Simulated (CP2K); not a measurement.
Crystal: MoPd.

```xyz
2
Lattice="2.7939 0.0000 0.0000 -1.3969 2.4196 0.0000 0.0000 0.0000 4.5664" Properties=species:S:1:pos:R:3 pbc="T T T"
Pd    0.0000    1.6131    0.0000
Mo    1.3969    0.8065    2.2832
```

The cell comes from a database or a generator and needn't be the stable form of this composition.

| Item | Value |
| --- | --- |
| Program | CP2K 2026.2 |
| Task | single point |
| Functional | PBEsol |
| Potentials or basis | POTENTIAL_UZH Pd GTH-PBE-q18, Mo GTH-PBE-q14; TZVP-MOLOPT-PBE-GTH basis |
| Density cutoff | 6803 eV |
| k mesh | 11 × 11 × 6 |
| Occupations | fermi-dirac, width 0.05 eV |
| Spin | no spin polarisation |

On this cell: pressure -8.4 GPa; largest force under 0.003 eV/Å; band gap on the k mesh none (metal or under the smearing width).

The same run follows on a disturbed copy (atoms moved at random, drawn with an rms of 0.05 Å):

```
Pd Mo
1.0
     2.79390    0.00000    0.00000
    -1.39695    2.41958    0.00000
     0.00000    0.00000    4.56637
Pd Mo
1 1
Direct
  0.32449 0.66443 0.99320
  0.66193 0.32931 0.50267
```

Problem. What does the disturbed cell give?

Solution. The energy (extrapolated to zero smearing) moves by +3.8 meV/atom; pressure -8.2 GPa; largest force 0.340 eV/Å; band gap on the k mesh none (metal or under the smearing width).

Forces on the atoms (eV/Å):
```
Pd   0.052 -0.016  0.336
Mo  -0.052  0.016 -0.335
```

Stress tensor (GPa, compression positive):
```
-8.29  0.21  0.05
 0.21 -8.16 -0.02
 0.05 -0.02 -8.01
```

Caveats: the potentials were made for another functional, which shifts forces and pressure; the basis of atomic orbitals isn't converged, which shifts pressures, moduli and gaps.

Of two timed runs behind this (PBEsol single point; inputs of 2 atoms), the shorter took 2.7 min of wall time and the longer 3.5 min, on one thread of Arm Neoverse V2. Launch command: `OMP_NUM_THREADS=1 cp2k.psmp -i mopd_scf.inp -o mopd_scf.out`. The hosts were shared with other jobs.
